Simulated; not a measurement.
# InBi3: from a guess to a relaxed structure, part 2 of 2

Where does this trial cell of InBi3 go when cell and atoms are let free?

DFT PBE, scalar-relativistic, plane waves, PAW. The steps go on from the part before.

### Step 4. Full relaxation

The end of the coarse run is made exact in the group found at a tolerance of 0.06 Å and reduced to its primitive cell.

input.yaml

```yaml
crystal:
  lattice:
    - [0.0, 3.946481869, 3.946481869]
    - [3.946481869, 0.0, 3.946481869]
    - [3.946481869, 3.946481869, 0.0]
  atoms:
    - { symbol: In, position: [0.0, 0.0, 0.0] }
    - { symbol: Bi, position: [0.25, 0.25, 0.25] }
    - { symbol: Bi, position: [0.75, 0.75, 0.75] }
    - { symbol: Bi, position: [0.5, 0.5, 0.5] }
basis:
  ecutwfc: 420
kpoints:
  mp_grid: { grid: [10, 10, 10] }
hamiltonian:
  xc: pbe
scf:
  occupations: { method: gaussian, width: 0.1 }
output:
  forces: true
  stress: true
  eigenvalues: true
  write_density: true
  write_potential: true
  elf: true
  volumetric_format: npy
relax:
  adjacent_minimum: "off"
  f_tol: 0.01
  max_steps: 80
  cell: { stress_tol: 0.05 }
```

Launch:

```
dft run input.yaml --threads 1 --pin off --max-ram 2560MiB --backend cpu --events-out ev --progress --plain --runs-dir out
```

Log:

```text
Warning: RAYON_NUM_THREADS=1 ignored (pool sized by the plan → 1); use --threads N
Engine: dft, x86_64-unknown-linux-gnu
Pseudopotentials: kind: paw
Pseudopotential: In, paw, valence charge 13, recommended cutoff 420 eV (normal), In.paw
Pseudopotential: Bi, paw, valence charge 15, recommended cutoff 420 eV (normal), Bi.paw
Functional definition: PBE
  parameter kappa = 0.804
  parameter beta = 0.06672455060314922
  exchange = pbe_x(kappa = kappa, mu = beta*pi^2/3)
  correlation = pbe_c(beta = beta)
Crystal: 4 atoms, lattice volume = 122.931 Å³
Basis set: ecut = 420 eV, 2421 PW (Γ), exchange–correlation on 80×80×80 points (8 copies of the dense FFT grid, shifted against one another)
Bands: 35, of which v1, the nominal top of the filled ones, is band 29 counted from 1 (28 counted from 0)
Symmetry: 48 space group operations
Space group: Fm-3m (ITA 225), of the structure as read, at distance tolerance 5.0e-5 Å
k-points: 47 of 1000
Non-local potential: In, projectors of the file, l = 0: 2, l = 1: 2, l = 2: 2, l = 3: 2
Non-local potential: Bi, projectors of the file, l = 0: 2, l = 1: 2, l = 2: 2, l = 3: 2
PAW form: soft (Blöchl's): semilocal exchange-correlation on the pseudo side does not see the compensation charge
PAW one-centre angular grid: In, 590 points (default); XC on 64 Gauss nodes
PAW one-centre angular grid: Bi, 590 points (default); XC on 64 Gauss nodes
Initial density: superposition of atomic densities (neutral atoms: chi_scale 0, normalization atom), corrected by the library's trained network
Initial wavefunctions: pseudopotential atomic-orbital guess
Functional: x = pbe(κ = 0.804, μ = 0.2195149727645171), c = pbe(β = 0.06672455060314922)
SCF iter   1: F=—  HF=-42787.093676 eV  |F-HF|=—  |Δ(HF+E_count)|=         —  Δρ=1.21e-3  dr2=4.41e-3  ethr=1.77e-3  ⟨swp⟩=8.1  Hψ=7523  notcnv=0
preconditioner: auto → Kerker (q_TF=auto, 2.407 Å⁻¹)  [metal: Δε(μ)=0.066 eV  Ē_g=18.368 eV  σ=0.100 eV  W_gap=0.34  n_scr=26 (ndim 8)  ℏωp=25.5 eV  f_vac=0.000  D(μ)=2.11/eV (n_scr^D=14)]
SCF iter   2: F=—  HF=-42787.091643 eV  |F-HF|=—  |Δ(HF+E_count)|=   2.03e-3  Δρ=6.47e-4  dr2=1.25e-3  ethr=7.60e-6  ⟨swp⟩=2.1  Hψ=3361  notcnv=0
SCF iter   3: F=—  HF=-42787.091450 eV  |F-HF|=—  |Δ(HF+E_count)|=   1.93e-4  Δρ=1.88e-4  dr2=7.72e-5  ethr=2.16e-6  ⟨swp⟩=2.0  Hψ=1878  notcnv=0
SCF iter   4: F=—  HF=-42787.091446 eV  |F-HF|=—  |Δ(HF+E_count)|=   3.08e-6  Δρ=6.23e-5  dr2=6.29e-6  ethr=1.33e-7  ⟨swp⟩=2.1  Hψ=2121  notcnv=0
SCF iter   5: F=—  HF=-42787.091445 eV  |F-HF|=—  |Δ(HF+E_count)|=   1.25e-6  Δρ=1.25e-5  dr2=3.24e-7  ethr=1.08e-8  ⟨swp⟩=2.2  Hψ=2748  notcnv=0
SCF iter   6: F=-42787.091445 eV  HF=-42787.091445 eV  |F-HF|=9.52e-9  |Δ(HF+E_count)|=   6.10e-8  Δρ=4.29e-6  dr2=2.16e-8  ethr=1.72e-10  ⟨swp⟩=13.2  Hψ=12744  notcnv=0
SCF 1 converged in 6 iterations: F = -42787.091445 eV  dr2 = 2.16e-8
relax step   1: F+E_penalty+E_count = -42787.09144523 eV  Δ(F+E_penalty+E_count) = +0.000e0 eV  max|allowed force component| = 1.156e-18 eV/Å  Δτ_max = 0.0000 Å  P = +0.034 GPa  Ω = 122.931 Å³  (6 SCF iters, dr2 threshold 1.00e-7 eV, accepted)
Initial density: handed on by an earlier stage of this run
Initial wavefunctions: pseudopotential atomic-orbital guess (no wavefunctions were taken with the density)
iter 1 solved again at ethr=7.44e-8 eV; its pass at ethr=3.10e-3 eV (dr2=4.31e-5 eV) is discarded
SCF iter   1: F=—  HF=-42787.091440 eV  |F-HF|=—  |Δ(HF+E_count)|=         —  Δρ=4.11e-6  dr2=2.09e-8  ethr=7.44e-8  ⟨swp⟩=3.3  Hψ=12436  notcnv=0
preconditioner: auto → Kerker (q_TF=auto, 2.407 Å⁻¹)  [metal: Δε(μ)=0.066 eV  Ē_g=18.363 eV  σ=0.100 eV  W_gap=0.34  n_scr=26 (ndim 8)  ℏωp=25.5 eV  f_vac=0.000  D(μ)=2.16/eV (n_scr^D=14)]
SCF iter   2: F=—  HF=-42787.091445 eV  |F-HF|=—  |Δ(HF+E_count)|=   5.33e-6  Δρ=2.43e-6  dr2=8.71e-9  ethr=3.60e-11  ⟨swp⟩=3.1  Hψ=3356  notcnv=0
SCF iter   3: F=—  HF=-42787.091445 eV  |F-HF|=—  |Δ(HF+E_count)|=  1.75e-10  Δρ=6.64e-7  dr2=7.70e-10  ethr=1.50e-11  ⟨swp⟩=2.0  Hψ=2771  notcnv=0
SCF iter   4: F=—  HF=-42787.091445 eV  |F-HF|=—  |Δ(HF+E_count)|=  3.13e-10  Δρ=2.80e-7  dr2=1.13e-10  ethr=1.33e-12  ⟨swp⟩=2.3  Hψ=2601  notcnv=0
SCF iter   5: F=-42787.091445 eV  HF=-42787.091445 eV  |F-HF|=0.00e0  |Δ(HF+E_count)|=  2.18e-11  Δρ=5.53e-8  dr2=6.53e-12  ethr=1.00e-12  ⟨swp⟩=7.8  Hψ=8354  notcnv=0
SCF 2 converged in 5 iterations: F = -42787.091445 eV  dr2 = 6.53e-12
relax step   2: F+E_penalty+E_count = -42787.09144524 eV  Δ(F+E_penalty+E_count) = -6.905e-9 eV  max|allowed force component| = 1.156e-18 eV/Å  Δτ_max = 0.0000 Å  P = +0.034 GPa  Ω = 122.931 Å³  stress off target by 3.40e-2 GPa  SCF on the basis re-selected at this cell (its energy is not comparable with the rows above)  (5 SCF iters)
basis re-selected at this cell: Δ(F+E_penalty+E_count) = -6.905e-9 eV, ΔP = -0.000 GPa vs the last step (what re-selecting the basis moved, of the pressure what is left beyond the Pulay correction that the steps carried, after the strain that the cell walked since its last selection, with what the two solves' SCF thresholds leave and, on support functions, any second-order correction that the steps lacked; it is no measure of the basis error at this ecutwfc). This SCF's stress stands 3.40e-2 GPa from its target on what of the cell is left free (relax.cell.stress_tol is 5.00e-2 GPa) and its largest allowed force component is 1.16e-18 eV/Å (relax.f_tol is 1.00e-2 eV/Å): within both
SCF converged after 5 iterations
Free energy (F): -42787.091445 eV
Harris-Foulkes:  -42787.091445 eV  (|F-HF|=0.00e0)
Internal energy: -42787.080663 eV  (E = F + TS)
E sigma→0 (E₀):  -42787.086054 eV
Entropy (-TS):   -0.010782 eV (-2.695 meV/atom)
Fermi energy:    11.032347 eV
--- Per-component energies (eV) ---
  E_band       = -292.233376
  E_kinetic    = 1146.161104
  E_local      = -5353.751239  (includes V_loc(G=0)·N_el)
  E_nonlocal   = 2045.631439
  E_hartree    = 1779.182330
  E_xc         = -669.572131
  E_vxc        = -532.256773  (∫ρ·V_xc dr)
  E_paw        = -36140.998747  (= ΣΔE_a)
  E_vpaw       = -1156.381322  (= ΣTr[D̂ρ^β])
  E_aug_tail   = -0.001293  (compensation charges beyond the density's cutoff)
  E_ewald      = -5593.732125
  E_smearing   = -0.010782  (= −TS)
  E_closure    = 0.000000  (closes the sum)
  Σ components = -42787.091445   (vs F -42787.091445, Δ=0.00e0)
--- Forces (eV/Å), atoms counted from 1 ---
  atom   1  In    -0.00000000     0.00000000     0.00000000
  atom   2  Bi     0.00000000    -0.00000000    -0.00000000
  atom   3  Bi     0.00000000     0.00000000     0.00000000
  atom   4  Bi     0.00000000    -0.00000000     0.00000000
  max |Σ_I F_I| component: 5.78e-19 eV/Å
--- Stress (GPa, compression-positive) ---
        0.033974      -0.000000       0.000000
        0.000000       0.033974       0.000000
       -0.000000      -0.000000       0.033974
  P = ⅓ Tr σ = 0.0340 GPa (0.340 kbar)
--- Band table (eV; the first three rows and the last of 47) ---
  k-point 0: bands = ["-12.0551", "-12.0551", "-12.0551", "-12.0415", "-12.0415", "-11.9174", "-11.9174", "-11.9174", "-11.9049", "-11.9049", "-11.8623", "-11.8623", "-11.8608", "-11.8608", "-11.8608", "-3.5085", "-3.5085", "-3.5085", "-3.4858", "-3.4858", "-2.0046", "1.1794", "2.0589", "7.7692", "8.8481", "8.8481", "8.8481", "8.9758", "8.9758", "8.9758", "10.4700", "10.4700", "10.4700", "14.8835", "14.8835"]
  k-point 1: bands = ["-12.0563", "-12.0563", "-12.0551", "-12.0401", "-12.0401", "-11.9164", "-11.9164", "-11.9145", "-11.9043", "-11.9043", "-11.8653", "-11.8653", "-11.8640", "-11.8593", "-11.8593", "-3.5101", "-3.5081", "-3.5081", "-3.4860", "-3.4860", "-1.9419", "1.1339", "1.9737", "7.4984", "8.2591", "8.5210", "8.5210", "9.2680", "9.2680", "9.7965", "10.5070", "10.5070", "11.0957", "15.1458", "15.1458"]
  k-point 2: bands = ["-12.0595", "-12.0595", "-12.0545", "-12.0363", "-12.0363", "-11.9136", "-11.9136", "-11.9070", "-11.9031", "-11.9031", "-11.8727", "-11.8706", "-11.8706", "-11.8583", "-11.8583", "-3.5145", "-3.5071", "-3.5071", "-3.4865", "-3.4865", "-1.7564", "0.9828", "1.7549", "6.8570", "8.2053", "8.2246", "8.2246", "9.3032", "9.3032", "10.8510", "10.8510", "10.8859", "12.3850", "15.1210", "15.8348"]
  k-point 46: bands = ["-12.0717", "-12.0622", "-12.0513", "-12.0269", "-12.0204", "-11.9163", "-11.9108", "-11.9093", "-11.9038", "-11.8962", "-11.8813", "-11.8796", "-11.8728", "-11.8651", "-11.8475", "-3.5235", "-3.5130", "-3.5003", "-3.4937", "-3.4868", "0.0151", "0.0340", "0.3079", "4.7538", "7.4719", "8.0046", "8.6195", "9.4620", "12.2524", "12.4818", "12.9484", "13.0138", "14.0829", "14.5958", "14.8790"]
--- Relaxed structure (1 steps of the walk, 1 accepted, 1 SCFs on fresh bases) ---
  F+E_penalty+E_count = -42787.09144524 eV   max|allowed force component| = 1.156e-18 eV/Å   (the final SCF, on the basis selected at the relaxed cell)
  cell:  # Å, volume = 122.9307 Å³
    - [0.0, 3.946481869, 3.946481869]
    - [3.946481869, 0.0, 3.946481869]
    - [3.946481869, 3.946481869, 0.0]
  atoms:
    - { symbol: In, position: [0.0, 0.0, 0.0] }
    - { symbol: Bi, position: [0.25, 0.25, 0.25] }
    - { symbol: Bi, position: [0.75, 0.75, 0.75] }
    - { symbol: Bi, position: [0.5, 0.5, 0.5] }
```

It took 18 s on 1 thread of AMD EPYC 7B13 (Zen 3), shared host; peak memory 0.55 GiB.

Relaxation path:

```
step  E - E(step 1) (eV/cell)  largest force component (eV/Å)  pressure (GPa)  volume (Å³)
   1                   0.0000                          0.0000            0.03       122.93
   2                   0.0000                          0.0000            0.03       122.93
```

Step 1 is the start. Step 2 repeats the geometry before it on a plane-wave basis chosen anew for that cell, so its energy need not be comparable with the rows above.

Lengths and angles in the start's conventional setting:

|  | before | after | change |
| --- | --- | --- | --- |
| a (Å) | 7.893 | 7.893 | 0.0 % |
| b (Å) | 7.893 | 7.893 | 0.0 % |
| c (Å) | 7.893 | 7.893 | 0.0 % |
| volume (Å³/atom) | 30.73 | 30.73 | 0.0 % |
| shortest distance (Å) | 3.418 | 3.418 | 0.0 % |
| space group (0.01 Å) | Fm-3m | Fm-3m | same |

The run keeps the 48 symmetry operations of the start, so it could not have lowered the symmetry.

The maps below are laid out on this run's own conventional cell (a, b, c = 7.893, 7.893, 7.893 Å).

Density in a lattice plane of the grid's cell (edges 7.89 and 7.89 Å, at 0.000 of the third edge), which holds In and Bi.

Values in e/Å³, 12 rows by 12 columns:
```
 2.72  0.73  0.12  0.07  0.16  1.00  3.22  0.99  0.16  0.07  0.12  0.73
 0.17  0.12  0.08  0.07  0.09  0.16  0.24  0.16  0.09  0.07  0.08  0.12
 0.07  0.07  0.07  0.08  0.07  0.07  0.07  0.07  0.07  0.08  0.07  0.07
 0.24  0.16  0.09  0.07  0.08  0.12  0.17  0.12  0.08  0.07  0.09  0.16
 3.22  1.00  0.16  0.07  0.12  0.73  2.72  0.73  0.12  0.07  0.16  0.99
 8.20  3.22  0.24  0.07  0.17  2.72 12.95  2.72  0.17  0.07  0.24  3.22
 3.22  0.99  0.16  0.07  0.12  0.73  2.72  0.73  0.12  0.07  0.16  1.00
 0.24  0.16  0.09  0.07  0.08  0.12  0.17  0.12  0.08  0.07  0.09  0.16
 0.07  0.07  0.07  0.08  0.07  0.07  0.07  0.07  0.07  0.08  0.07  0.07
 0.17  0.12  0.08  0.07  0.09  0.16  0.24  0.16  0.09  0.07  0.08  0.12
 2.72  0.73  0.12  0.07  0.16  0.99  3.22  1.00  0.16  0.07  0.12  0.73
12.95  2.72  0.17  0.07  0.24  3.22  8.20  3.22  0.24  0.07  0.17  2.72
```
Columns run along the first of these edges and rows up along the second, over one cell in 12 and 12 even steps from the bottom left corner. Atoms in the plane (fractional): In at (0.00, 0.00), In at (0.50, 0.50), Bi at (0.00, 0.50), Bi at (0.50, 0.00).

ELF in the same plane.

Ten even steps from ' ' (0.00) to '@' (0.49):
```
  ..++++++--::==##%%%%==::==%%%%##==::--++++++..
++**++++==--::--**%%%%@@%%@@%%%%**--::--==++++**
==++++++==------==**####%%####**==------==++++++
--------------------====++====------------------
::::::::--::::::--::::::::::::::--::::::--::::::
++====--------------------------------------====
%%####**==------==++++++==++++++==------==**####
%%@@%%%%**--::--==++++**++**++++==--::--**%%%%@@
::==%%%%##==::--++++++..  ..++++++--::==##%%%%==
@@::**%%##==::--++++--      --++++--::==##%%**::
::==%%%%##==::--++++++..  ..++++++--::==##%%%%==
%%@@%%%%**--::--==++++**++**++++==--::--**%%%%@@
%%####**==------==++++++==++++++==------==**####
++====--------------------------------------====
::::::::--::::::--::::::::::::::--::::::--::::::
--------------------====++====------------------
==++++++==------==**####%%####**==------==++++++
++**++++==--::--**%%%%@@%%@@%%%%**--::--==++++**
  ..++++++--::==##%%%%==::==%%%%##==::--++++++..
    --++++--::==##%%**::@@::**%%##==::--++++--  
```
Columns run along the first of these edges and rows up along the second, over one cell in 24 and 20 even steps from the bottom left corner. Atoms in the plane (fractional): In at (0.00, 0.00), In at (0.50, 0.50), Bi at (0.00, 0.50), Bi at (0.50, 0.00).

Both are smooth fields of the valence electrons: close to the nuclei they are not physical.

### Step 5. Variant: xc_grid 3, mixing.algorithm msr1, mixing.beta 0.9, mixing.ndim 16

Changes to input.yaml since step 4:

```diff
@@ -12,2 +12,3 @@
   ecutwfc: 420
+  xc_grid: 3
 kpoints:
@@ -18,14 +19,6 @@
   occupations: { method: gaussian, width: 0.1 }
+  mixing: { algorithm: msr1, beta: 0.9, ndim: 16 }
 output:
   forces: true
+  eigenvalues: true
   stress: true
-  eigenvalues: true
-  write_density: true
-  write_potential: true
-  elf: true
-  volumetric_format: npy
-relax:
-  adjacent_minimum: "off"
-  f_tol: 0.01
-  max_steps: 80
-  cell: { stress_tol: 0.05 }
```

Launch:

```
dft run input.yaml --threads 1 --pin off --max-ram 2560MiB --backend cpu --events-out ev --progress --plain --runs-dir out
```

Log (excerpt; [...] marks lines left out):

```text
Warning: RAYON_NUM_THREADS=1 ignored (pool sized by the plan → 1); use --threads N
[...]
[... 4 set-up lines as earlier in the session ...]
[...]
Crystal: 4 atoms, lattice volume = 122.931 Å³
Basis set: ecut = 420 eV, 2421 PW (Γ), exchange–correlation on 120×120×120 points (27 copies of the dense FFT grid, shifted against one another)
Bands: 35, of which v1, the nominal top of the filled ones, is band 29 counted from 1 (28 counted from 0)
[... 2 set-up lines as earlier in the session ...]
k-points: 47 of 1000
[...]
SCF iter   1: F=—  HF=-42787.093681 eV  |F-HF|=—  |Δ(HF+E_count)|=         —  Δρ=1.21e-3  dr2=4.41e-3  ethr=1.77e-3  ⟨swp⟩=8.1  Hψ=7523  notcnv=0
[...]
SCF iter   6: F=-42787.091447 eV  HF=-42787.091447 eV  |F-HF|=5.57e-9  |Δ(HF+E_count)|=   6.24e-9  Δρ=2.73e-6  dr2=1.24e-8  ethr=1.72e-10  ⟨swp⟩=8.7  Hψ=7412  notcnv=0
[...]
SCF converged after 6 iterations
Free energy (F): -42787.091447 eV
[...]
E sigma→0 (E₀):  -42787.086056 eV
Entropy (-TS):   -0.010782 eV (-2.695 meV/atom)
Fermi energy:    11.032340 eV
[...]
--- Forces (eV/Å), atoms counted from 1 ---
  atom   1  In    -0.00000000     0.00000000     0.00000000
  atom   2  Bi     0.00000000     0.00000000     0.00000000
  atom   3  Bi    -0.00000000    -0.00000000     0.00000000
  atom   4  Bi     0.00000000    -0.00000000     0.00000000
[...]
--- Stress (GPa, compression-positive) ---
        0.033983       0.000000      -0.000000
       -0.000000       0.033983       0.000000
        0.000000       0.000000       0.033983
  P = ⅓ Tr σ = 0.0340 GPa (0.340 kbar)
--- Band table (eV; the first three rows and the last of 47) ---
[...]
```

Wall time 7.5 s (1 thread of AMD EPYC 7B13 (Zen 3), shared host); peak memory 0.57 GiB.

```tsv
run	ending	energy change	pressure (GPa)	gap (eV)	force (eV/Å)	cycles	time
step 4	converged	0	0.0	0.00	0.00	-	18 s
variant	converged	0.0 meV/atom	0.0	0.00	0.00	6	7.5 s
```

Changing the numerical grids and mixing leaves the energy as it was (0.0 meV/atom).

### Step 6. Outcome

The summary covers parts 1 to 2. Changes of volume or cell count from the first structure of part 1.

```
                              quantity                                                                      value
symmetry at the end (tolerance 0.05 Å)                                                space group Fm-3m (No. 225)
                     conventional cell  a = 7.893 Å, b = 7.893 Å, c = 7.893 Å, α = 90.00°, β = 90.00°, γ = 90.00°
                                volume                                                              30.73 Å³/atom
              energy over the elements                                                              +0.10 eV/atom
                       gap on the mesh                                                               none (metal)
```

In words: The space group Fm-3m (No. 225) is kept, and the volume per atom grows by 28.0 % from the first guess. With a positive formation energy it can't be a ground state. No finished test with a distortion of lower symmetry is shown, so the end may be a saddle point. Spin-orbit coupling is left out for Bi.
